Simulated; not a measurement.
# CF3Te radical: a spread of methods and bases

Aim: run CF3Te radical under a spread of inputs, and see what each costs and gives.

The runs use an electronic-structure code, Gaussian basis; the settings change from run to run.

1 further run of the same task is left out (for a known fault of the program).

### 1 The relaxed structure

The geometry comes from an earlier relaxation with PBE0-D4 in a triple-zeta def2 set; it is a stationary point. Te takes a core potential in def2 sets; no spin-orbit term is included.

5 atoms, charge 0, spin multiplicity 2.

Atoms are counted from 1 here; the program's logs count them from 0.

Bond lengths: F1–C2 1.332 Å, C2–F3 1.332 Å, C2–F4 1.335 Å, C2–Te5 2.176 Å. Angles: F1–C2–F3 107.3°, F1–C2–F4 108.0°, F1–C2–Te5 112.3°, F3–C2–F4 108.0°, F3–C2–Te5 112.3°, F4–C2–Te5 108.9°.

As a file:

```xyz
5

F    -0.2033   -0.0702    1.3728
C     0.0481   -0.1356    0.0664
F    -0.5129   -1.2548   -0.3886
F     1.3695   -0.2421   -0.0940
Te   -0.6516    1.6289   -0.9979
```

### 2 wB97M-V/def2-mTZVP

File in.yaml:

```yaml
crystal:
  periodic: [false, false, false]
  atoms:
    - {symbol: F, position_ang: [-0.203275, -0.070174, 1.372800]}
    - {symbol: C, position_ang: [0.048100, -0.135595, 0.066373]}
    - {symbol: F, position_ang: [-0.512854, -1.254768, -0.388633]}
    - {symbol: F, position_ang: [1.369485, -0.242053, -0.094045]}
    - {symbol: Te, position_ang: [-0.651556, 1.628890, -0.997895]}
basis:
  gaussian: {orbitals: def2-mTZVP}
magnetization: {spin_polarized: true, initial_magnetization: 1}
hamiltonian: {xc: {name: wB97M-V}}
output: {forces: true}
```

The run is started by

```
$ dft run in.yaml --threads 4 --pin off --events-out ev --progress --plain --max-ram 10444MiB
```

Standard output, cut to the lines that bear on the results:

```text
Functional definition: wB97M-V
  name "wB97M-V"
  cite "Mardirossian & Head-Gordon, J. Chem. Phys. 144, 214110 (2016) doi:10.1063/1.4952647"
  cite "Becke, J. Chem. Phys. 107, 8554 (1997) doi:10.1063/1.475007"
  cite "Vydrov & Van Voorhis, J. Chem. Phys. 133, 244103 (2010) doi:10.1063/1.3521275"
  # Of w^i u^j: cxij and so on, Table III.
[...]
  gx(w, u) = 1 - cx + cx01*u + cx10*w
  gss(w, u) = css00 + css04*u^4 + css10*w + css20*w^2 + css43*w^4*u^3
  gos(w, u) = cos00 + cos10*w + (cos20 + cos21*u)*w^2 + (cos60 + cos61*u)*w^6
[...]
      + integral(e_c_pw_mod_opposite_spin*gos(b97_w_opposite, b97_u_opposite)) + vv10(b, c)
1033 factors; integrals over basis functions are off by at most 1.2e-3 eV
219 factors; integrals over basis functions are off by at most 4.9e-5 eV
[...]
mean field -16480.94188031 eV, -605.6634429177 hartree, gradient 1.9e-6 eV, S^2 0.752834; 2 other end points of the search recorded, 0 dependent functions left out
[...]
reference -16480.94191539 eV, -605.6634442069 hartree; 29, 28 occupied and 83, 84 virtual orbitals, 1033 factors
Total energy: -16480.94191539 eV, -605.6634442069 hartree
Atom 0 at    -0.203275    -0.070174     1.372800 Å, force    -0.076065     0.019995     0.468094 eV/Å
Atom 1 at     0.048100    -0.135595     0.066373 Å, force    -0.219743     0.458306    -0.268959 eV/Å
Atom 2 at    -0.512854    -1.254768    -0.388633 Å, force    -0.185861    -0.405064    -0.163112 eV/Å
Atom 3 at     1.369485    -0.242053    -0.094045 Å, force     0.479900    -0.058569    -0.045871 eV/Å
Atom 4 at    -0.651556     1.628890    -0.997895 Å, force     0.001769    -0.014667     0.009848 eV/Å
Dipole moment:    -0.128167     0.297233    -0.177482 e Å
```

It took 11 s on 4 threads of AMD EPYC 9R45, shared host; peak memory 0.59 GiB.

Largest force 0.575 eV/Å, dipole 1.77 D, ⟨S²⟩ 0.753.

### 3 r2SCAN/ANO-RCC-VTZP

Options: atoms shaken by 0.15 Å, the search for lower states set to full.

File in.yaml:

```yaml
crystal:
  periodic: [false, false, false]
  atoms:
    - {symbol: F, position_ang: [-0.318720, -0.020964, 1.736586]}
    - {symbol: C, position_ang: [0.127039, 0.055380, -0.240266]}
    - {symbol: F, position_ang: [-0.043077, -1.258851, -0.179424]}
    - {symbol: F, position_ang: [1.402468, -0.189759, -0.158671]}
    - {symbol: Te, position_ang: [-0.441436, 1.579483, -0.762117]}
basis:
  gaussian: {orbitals: ANO-RCC-VTZP}
magnetization: {spin_polarized: true, initial_magnetization: 1}
hamiltonian: {xc: {name: r2SCAN}}
scf: {lower_state_search: full}
```

The command is unchanged.

Standard output, cut to the lines that bear on the results:

```text
Functional definition: r2SCAN
  name "r2SCAN"
  cite "Furness, Kaplan, Ning, Perdew & Sun, J. Phys. Chem. Lett. 11, 8208 (2020) doi:10.1021/acs.jpclett.0c02405"
  cite "Furness, Kaplan, Ning, Perdew & Sun, J. Phys. Chem. Lett. 11, 9248 (2020) doi:10.1021/acs.jpclett.0c03077"
  parent r2scan
[...]
1459 factors; their error is unknown
[...]
mean field -194057.05053521 eV, -7131.4650705758 hartree, gradient 8.3e-6 eV, S^2 0.771285; 17 other end points of the search recorded, 0 dependent functions left out
reference -194057.05055908 eV, -7131.4650714531 hartree; 43, 42 occupied and 145, 146 virtual orbitals, 1459 factors
Total energy: -194057.05055908 eV, -7131.4650714531 hartree
Relativity: scalar
```

It took 26 s on 4 threads of AMD EPYC 9R45, shared host; peak memory 0.89 GiB.

⟨S²⟩ 0.771.

### 4 PBE0-DH/def2-SVP

Options: charge -1, multiplicity 1, a point charge of 1.00 e beside it.

File in.yaml:

```yaml
crystal:
  periodic: [false, false, false]
  atoms:
    - {symbol: F, position_ang: [-0.203275, -0.070174, 1.372800]}
    - {symbol: C, position_ang: [0.048100, -0.135595, 0.066373]}
    - {symbol: F, position_ang: [-0.512854, -1.254768, -0.388633]}
    - {symbol: F, position_ang: [1.369485, -0.242053, -0.094045]}
    - {symbol: Te, position_ang: [-0.651556, 1.628890, -0.997895]}
basis:
  gaussian: {orbitals: def2-SVP, point_charges: [{charge: 1.00, position_ang: [4.757, 0.287, -0.939]}]}
total_charge: -1
hamiltonian: {xc: {name: PBE0-DH}}
output: {forces: true}
```

The command is unchanged.

Standard output, cut to the lines that bear on the results:

```text
Functional definition: PBE0-DH
  name "PBE0-DH"
  cite "Brémond & Adamo, J. Chem. Phys. 135, 024106 (2011) doi:10.1063/1.3604569"
  cite "Perdew, Burke & Ernzerhof, Phys. Rev. Lett. 77, 3865 (1996) doi:10.1103/PhysRevLett.77.3865"
[...]
873 factors; integrals over basis functions are off by at most 1.1e-3 eV
[...]
mean field -16462.20305017 eV, -604.9748036116 hartree, gradient 5.3e-6 eV, S^2 0.000000; 0 other end points of the search recorded, 0 dependent functions left out
8 core orbitals not correlated: weight in the atoms' cores, before any rotation towards them, 1.000 or more for the frozen orbitals, at most 0.000 for the correlated occupied ones
reference -16462.20306052 eV, -604.9748039922 hartree; 21, 21 occupied and 53, 53 virtual orbitals, 873 factors
second order -26.23613842 eV of doubles, -0.00000000 eV of singles
[...]
Total energy: -16465.48257783 eV, -605.0953240301 hartree
Atom 0 at    -0.203275    -0.070174     1.372800 Å, force     0.481925    -0.598774     0.321182 eV/Å
Atom 1 at     0.048100    -0.135595     0.066373 Å, force    -2.004339     2.165313    -1.119726 eV/Å
Atom 2 at    -0.512854    -1.254768    -0.388633 Å, force     0.485301    -0.592403     0.322994 eV/Å
Atom 3 at     1.369485    -0.242053    -0.094045 Å, force     1.382793    -0.989457     0.429668 eV/Å
Atom 4 at    -0.651556     1.628890    -0.997895 Å, force     0.224664    -0.046049     0.000115 eV/Å
Dipole moment:    -0.095418    -0.218703     0.160307 e Å
```

Wall time 0.9 s (4 threads of AMD EPYC 9R45, shared host).

Largest force 3.156 eV/Å.

### 5 wB97X/x2c-TZVPPall

Options: atoms shaken by 0.08 Å.

File in.yaml:

```yaml
crystal:
  periodic: [false, false, false]
  atoms:
    - {symbol: F, position_ang: [-0.119508, 0.064536, 1.262619]}
    - {symbol: C, position_ang: [0.061392, -0.172590, 0.092205]}
    - {symbol: F, position_ang: [-0.621879, -1.257543, -0.350602]}
    - {symbol: F, position_ang: [1.365928, -0.302902, 0.038348]}
    - {symbol: Te, position_ang: [-0.709728, 1.534697, -0.977116]}
basis:
  gaussian: {orbitals: x2c-TZVPPall}
magnetization: {spin_polarized: true, initial_magnetization: 1}
hamiltonian: {xc: {name: wB97X}}
output: {forces: true}
```

The command is unchanged.

Standard output, cut to the lines that bear on the results:

```text
Functional definition: wB97X
  name "wB97X"
  cite "Chai & Head-Gordon, J. Chem. Phys. 128, 084106 (2008) doi:10.1063/1.2834918"
  cite "Becke, J. Chem. Phys. 107, 8554 (1997) doi:10.1063/1.475007"
[...]
  # The coefficients of nought are those of the uniform gas.
[...]
      + exact_x_lr(omega)
[...]
      + integral(e_c_pw_opposite_spin*poly(b97_u_opposite, 1, cos1, cos2, cos3, cos4))
1231 factors; their error is unknown
194 factors; integrals over basis functions are off by at most 1.1e-5 eV
[...]
mean field -194074.00420808 eV, -7132.0881065623 hartree, gradient 3.9e-6 eV, S^2 0.752678; 2 other end points of the search recorded, 0 dependent functions left out
[...]
reference -194074.00419068 eV, -7132.0881059227 hartree; 43, 42 occupied and 141, 142 virtual orbitals, 1231 factors
Total energy: -194074.00419068 eV, -7132.0881059227 hartree
Relativity: scalar
Atom 0 at    -0.119508     0.064536     1.262619 Å, force    -2.662821     0.616905     8.056432 eV/Å
Atom 1 at     0.061392    -0.172590     0.092205 Å, force     0.058696     0.553760    -6.040214 eV/Å
Atom 2 at    -0.621879    -1.257543    -0.350602 Å, force     0.851407    -0.305719     0.440215 eV/Å
Atom 3 at     1.365928    -0.302902     0.038348 Å, force     1.834936    -1.300269    -1.753918 eV/Å
Atom 4 at    -0.709728     1.534697    -0.977116 Å, force    -0.082217     0.435323    -0.702515 eV/Å
Dipole moment:    -0.078954     0.171181    -0.010713 e Å
```

Run time: 11 s. Hardware: 4 threads of AMD EPYC 9R45, shared host; peak memory 1.3 GiB.

Largest force 8.507 eV/Å, dipole 0.91 D, ⟨S²⟩ 0.753.

### 6 r2SCAN/def2-SVP

Set apart from the defaults: atoms shaken by 0.03 Å, D3(BJ) with three-body dispersion.

File in.yaml:

```yaml
crystal:
  periodic: [false, false, false]
  atoms:
    - {symbol: F, position_ang: [-0.192597, -0.122506, 1.363466]}
    - {symbol: C, position_ang: [0.057015, -0.124502, 0.082963]}
    - {symbol: F, position_ang: [-0.567302, -1.262392, -0.347019]}
    - {symbol: F, position_ang: [1.373850, -0.231852, -0.076888]}
    - {symbol: Te, position_ang: [-0.681245, 1.617468, -0.997661]}
basis:
  gaussian: {orbitals: def2-SVP}
magnetization: {spin_polarized: true, initial_magnetization: 1}
hamiltonian: {xc: {name: r2SCAN}, dispersion: d3bjatm}
```

The command is unchanged.

Standard output:

```text
Functional definition: r2SCAN
  name "r2SCAN"
  cite "Furness, Kaplan, Ning, Perdew & Sun, J. Phys. Chem. Lett. 11, 8208 (2020) doi:10.1021/acs.jpclett.0c02405"
  cite "Furness, Kaplan, Ning, Perdew & Sun, J. Phys. Chem. Lett. 11, 9248 (2020) doi:10.1021/acs.jpclett.0c03077"
  parent r2scan
  parameter k0 = 0.174
  parameter k1 = 0.065
  parameter a1 = 4.9479
  exchange = r2scan_x(k0 = k0, k1 = k1, a1 = a1)
  correlation = r2scan_c
922 factors; their error is unknown
mean field evaluation 1: about -16469.8505 eV, gradient 2.4e1 eV
mean field evaluation 2: about -16467.1841 eV, gradient 3.8e1 eV
mean field evaluation 4: about -16471.4915 eV, gradient 1.4e0 eV
mean field evaluation 8: about -16471.4581 eV, gradient 4.4e-2 eV
mean field evaluation 16: about -16471.4585 eV, gradient 9.9e-3 eV
mean field evaluation 32: about -16471.4585 eV, gradient 2.2e-5 eV
mean field -16471.45848016 eV, -605.3149343903 hartree, gradient 8.7e-6 eV, S^2 0.753977; 3 other end points of the search recorded, 0 dependent functions left out
reference -16471.45848673 eV, -605.3149346317 hartree; 29, 28 occupied and 53, 54 virtual orbitals, 922 factors
Total energy: -16471.48134779 eV, -605.3157747603 hartree
```

Run time: 2.5 s. Hardware: 4 threads of AMD EPYC 9R45, shared host.

⟨S²⟩ 0.754.

### 7 r2SCAN50/ANO-RCC-VTZP

Options: charge -1, multiplicity 1, D4 dispersion, relativity set to scalar.

File in.yaml:

```yaml
crystal:
  periodic: [false, false, false]
  atoms:
    - {symbol: F, position_ang: [-0.203275, -0.070174, 1.372800]}
    - {symbol: C, position_ang: [0.048100, -0.135595, 0.066373]}
    - {symbol: F, position_ang: [-0.512854, -1.254768, -0.388633]}
    - {symbol: F, position_ang: [1.369485, -0.242053, -0.094045]}
    - {symbol: Te, position_ang: [-0.651556, 1.628890, -0.997895]}
basis:
  gaussian: {orbitals: ANO-RCC-VTZP}
total_charge: -1
hamiltonian: {xc: {name: r2SCAN50}, dispersion: d4, pseudopotentials: {relativity: scalar}}
```

Same command.

Standard output, cut to the lines that bear on the results:

```text
Functional definition: r2SCAN50
  name "r2SCAN50"
  cite "Bursch, Neugebauer, Ehlert & Grimme, J. Chem. Phys. 156, 134105 (2022) doi:10.1063/5.0086040"
  cite "Furness, Kaplan, Ning, Perdew & Sun, J. Phys. Chem. Lett. 11, 8208 (2020) doi:10.1021/acs.jpclett.0c02405"
  cite "Furness, Kaplan, Ning, Perdew & Sun, J. Phys. Chem. Lett. 11, 9248 (2020) doi:10.1021/acs.jpclett.0c03077"
  parent r2scan
[...]
1863 factors; their error is unknown
[...]
mean field -194061.25316449 eV, -7131.6195143530 hartree, gradient 5.8e-5 eV, S^2 0.000000; 0 other end points of the search recorded, 0 dependent functions left out
reference -194061.25317711 eV, -7131.6195148169 hartree; 43, 43 occupied and 145, 145 virtual orbitals, 1863 factors
Total energy: -194061.29081640 eV, -7131.6208980353 hartree
Relativity: scalar
```

It took 2.2 s on 4 threads of AMD EPYC 9R45, shared host; peak memory 0.66 GiB.

### 8 The runs in one table

```
                level  charge  multiplicity               geometry  functions  energy (eV)   time
   wB97M-V/def2-mTZVP       0             2                relaxed        112   -16480.942   11 s
  r2SCAN/ANO-RCC-VTZP       0             2                 shaken        188  -194057.051   26 s
     PBE0-DH/def2-SVP      -1             1  relaxed, point charge         82   -16465.483  0.9 s
   wB97X/x2c-TZVPPall       0             2                 shaken        184  -194074.004   11 s
      r2SCAN/def2-SVP       0             2                 shaken         82   -16471.481  2.5 s
r2SCAN50/ANO-RCC-VTZP      -1             1                relaxed        188  -194061.291  2.2 s
```

### 9 What came out

| quantity | value |
| --- | --- |
| runs | 6 |
| quickest | PBE0-DH/def2-SVP, 0.9 s |
| slowest | r2SCAN/ANO-RCC-VTZP, 26 s |

In words: The runs differ in state or geometry as well as level, so their energies can't be set against each other. r2SCAN/ANO-RCC-VTZP took 28 times as long as PBE0-DH/def2-SVP. The jobs differ in tasks and options as well as level. At the PBE0-D4/def2-TZVP geometry and in the same state, runs without warnings or point charges leave forces up to 0.58 eV/Å (wB97M-V/def2-mTZVP), against 8.5 eV/Å where the atoms were moved.
